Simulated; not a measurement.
# TeBr4: a trial structure relaxed

Aim: relax TeBr4 from this start, structure listed in a database for this formula (C2/c, No. 15), and see where it ends.

Method: DFT PBE, scalar-relativistic, plane waves, PAW.

## (1) The structure to begin with

It takes space group C2/c (No. 15, monoclinic). The conventional cell has a = 18.162 Å, b = 11.115 Å, c = 16.341 Å, α = 90.00°, β = 116.68°, γ = 90.00°. Te (site symmetry 1) has 3 Br at 2.52 to 2.53 Å as nearest neighbours. Te (site symmetry 1) has 3 Br at 2.52 to 2.54 Å as nearest neighbours. Br (site symmetry 1) has 1 Te at 2.52 Å as nearest neighbours. Br (site symmetry 1) has 1 Te at 2.53 Å as nearest neighbours. Br (site symmetry 1) has 1 Te at 2.54 Å as nearest neighbours. Br (site symmetry 1) is surrounded by 3 Te at 3.04 to 3.07 Å. Only part of the 10 independent sites is listed.

Coordinates:

```cif
data_structure
_symmetry_space_group_name_H-M 'C2/c'
_symmetry_Int_Tables_number 15
_cell_length_a 18.1624
_cell_length_b 11.1155
_cell_length_c 16.3414
_cell_angle_alpha 90.000
_cell_angle_beta 116.683
_cell_angle_gamma 90.000
_cell_volume 2947.75
loop_
_atom_site_label
_atom_site_type_symbol
_atom_site_symmetry_multiplicity
_atom_site_Wyckoff_symbol
_atom_site_fract_x
_atom_site_fract_y
_atom_site_fract_z
_atom_site_occupancy
Te1 Te 8 f 0.50164 0.73427 0.88952 1
Te2 Te 8 f 0.36083 0.02372 0.68249 1
Br1 Br 8 f 0.61798 0.74481 0.04908 1
Br2 Br 8 f 0.50069 0.50760 0.87581 1
Br3 Br 8 f 0.87276 0.75131 0.69192 1
Br4 Br 8 f 0.49946 0.00949 0.62447 1
Br5 Br 8 f 0.61206 0.74558 0.56260 1
Br6 Br 8 f 0.25647 0.01947 0.51535 1
Br7 Br 8 f 0.62844 0.74955 0.81346 1
Br8 Br 8 f 0.25799 0.00925 0.74660 1
```

## (2) Quick check of gap, pressure and forces

The input, input.yaml:

```yaml
crystal:
  lattice:
    - [9.0812157094, -5.5577388, 0.0]
    - [9.0812157094, 5.5577388, 0.0]
    - [-7.3381048586, 0.0, 14.6012037307]
  atoms:
    - { symbol: Te, position: [0.76736574, 0.23591134, 0.38951559] }
    - { symbol: Te, position: [0.23263426, 0.76408866, 0.61048441] }
    - { symbol: Te, position: [0.76408866, 0.23263426, 0.11048441] }
    - { symbol: Te, position: [0.23591134, 0.76736574, 0.88951559] }
    - { symbol: Te, position: [0.33711186, 0.38454725, 0.1824908] }
    - { symbol: Te, position: [0.66288814, 0.61545275, 0.8175092] }
    - { symbol: Te, position: [0.61545275, 0.66288814, 0.3175092] }
    - { symbol: Te, position: [0.38454725, 0.33711186, 0.6824908] }
    - { symbol: Br, position: [0.87316944, 0.36278432, 0.54907803] }
    - { symbol: Br, position: [0.12683056, 0.63721568, 0.45092197] }
    - { symbol: Br, position: [0.63721568, 0.12683056, 0.95092197] }
    - { symbol: Br, position: [0.36278432, 0.87316944, 0.04907803] }
    - { symbol: Br, position: [0.99308558, 0.00828571, 0.37580516] }
    - { symbol: Br, position: [0.00691442, 0.99171429, 0.62419484] }
    - { symbol: Br, position: [0.99171429, 0.00691442, 0.12419484] }
    - { symbol: Br, position: [0.00828571, 0.99308558, 0.87580516] }
    - { symbol: Br, position: [0.12144606, 0.62406886, 0.19192323] }
    - { symbol: Br, position: [0.87855394, 0.37593114, 0.80807677] }
    - { symbol: Br, position: [0.37593114, 0.87855394, 0.30807677] }
    - { symbol: Br, position: [0.62406886, 0.12144606, 0.69192323] }
    - { symbol: Br, position: [0.48996999, 0.50895745, 0.12446736] }
    - { symbol: Br, position: [0.51003001, 0.49104255, 0.87553264] }
    - { symbol: Br, position: [0.49104255, 0.51003001, 0.37553264] }
    - { symbol: Br, position: [0.50895745, 0.48996999, 0.62446736] }
    - { symbol: Br, position: [0.86648199, 0.35764158, 0.06259834] }
    - { symbol: Br, position: [0.13351801, 0.64235842, 0.93740166] }
    - { symbol: Br, position: [0.64235842, 0.13351801, 0.43740166] }
    - { symbol: Br, position: [0.35764158, 0.86648199, 0.56259834] }
    - { symbol: Br, position: [0.23699665, 0.2759437, 0.01535091] }
    - { symbol: Br, position: [0.76300335, 0.7240563, 0.98464909] }
    - { symbol: Br, position: [0.7240563, 0.76300335, 0.48464909] }
    - { symbol: Br, position: [0.2759437, 0.23699665, 0.51535091] }
    - { symbol: Br, position: [0.87889279, 0.37799571, 0.31345518] }
    - { symbol: Br, position: [0.12110721, 0.62200429, 0.68654482] }
    - { symbol: Br, position: [0.62200429, 0.12110721, 0.18654482] }
    - { symbol: Br, position: [0.37799571, 0.87889279, 0.81345518] }
    - { symbol: Br, position: [0.24874367, 0.26723788, 0.24659987] }
    - { symbol: Br, position: [0.75125633, 0.73276212, 0.75340013] }
    - { symbol: Br, position: [0.73276212, 0.75125633, 0.25340013] }
    - { symbol: Br, position: [0.26723788, 0.24874367, 0.74659987] }
basis:
  ecutwfc: 420
kpoints:
  mp_grid: { grid: [2, 2, 2] }
hamiltonian:
  xc: pbe
scf:
  occupations: { method: gaussian, width: 0.1 }
  lower_state_search: "off"
output:
  forces: true
  stress: true
  eigenvalues: true
```

Started as:

```console
$ dft run input.yaml --threads 8 --pin off --max-ram 20480MiB --backend cpu --events-out ev --progress --plain --runs-dir out
```

The program printed, cut to the lines that bear on the results:

```text
Warning: RAYON_NUM_THREADS=8 ignored (pool sized by the plan → 8); use --threads N
[...]
Pseudopotentials: kind: paw
Pseudopotential: Te, paw, valence charge 16, recommended cutoff 420 eV (normal), Te.paw
Pseudopotential: Br, paw, valence charge 7, recommended cutoff 420 eV (normal), Br.paw
Functional definition: PBE
[...]
Crystal: 40 atoms, lattice volume = 1473.875 Å³
Basis set: ecut = 420 eV, 28789 PW (Γ), exchange–correlation on 144×144×240 points (8 copies of the dense FFT grid, shifted against one another)
Bands: 216, of which v1, the nominal top of the filled ones, is band 176 counted from 1 (175 counted from 0)
Symmetry: 4 space group operations
[...]
E sigma→0 (E₀):  -144916.461490 eV
Fermi energy:    2.912687 eV
[...]
--- Forces (eV/Å), atoms counted from 1 ---
  atom   1  Te     0.07772761     0.15277535    -0.22030158
  atom   2  Te    -0.07772761    -0.15277535     0.22030158
  atom   3  Te    -0.07772761     0.15277535     0.22030158
  atom   4  Te     0.07772761    -0.15277535    -0.22030158
  atom   5  Te     0.21946695    -0.15856082     0.07189491
  atom   6  Te    -0.21946695     0.15856082    -0.07189491
  atom   7  Te    -0.21946695    -0.15856082    -0.07189491
  atom   8  Te     0.21946695     0.15856082     0.07189491
[...]
--- Stress (GPa, compression-positive) ---
        1.130360       0.000000       0.009270
        0.000000       1.090008      -0.000000
        0.009270      -0.000000       1.127050
  P = ⅓ Tr σ = 1.1158 GPa (11.158 kbar)
--- Band table (eV; the first three rows and the last of 6) ---
[...]
```

It took 9.7 s on 8 threads of Intel Xeon 6975P-C (Granite Rapids), shared host; peak memory 7.9 GiB.

From the probe: pressure 1.1 GPa, largest force 0.28 eV/Å, gap on this mesh 2.46 eV. The gap decides the next run's mesh: 4×4×2 points and a smearing of 0.02 eV.

[end of part 1 of 3]
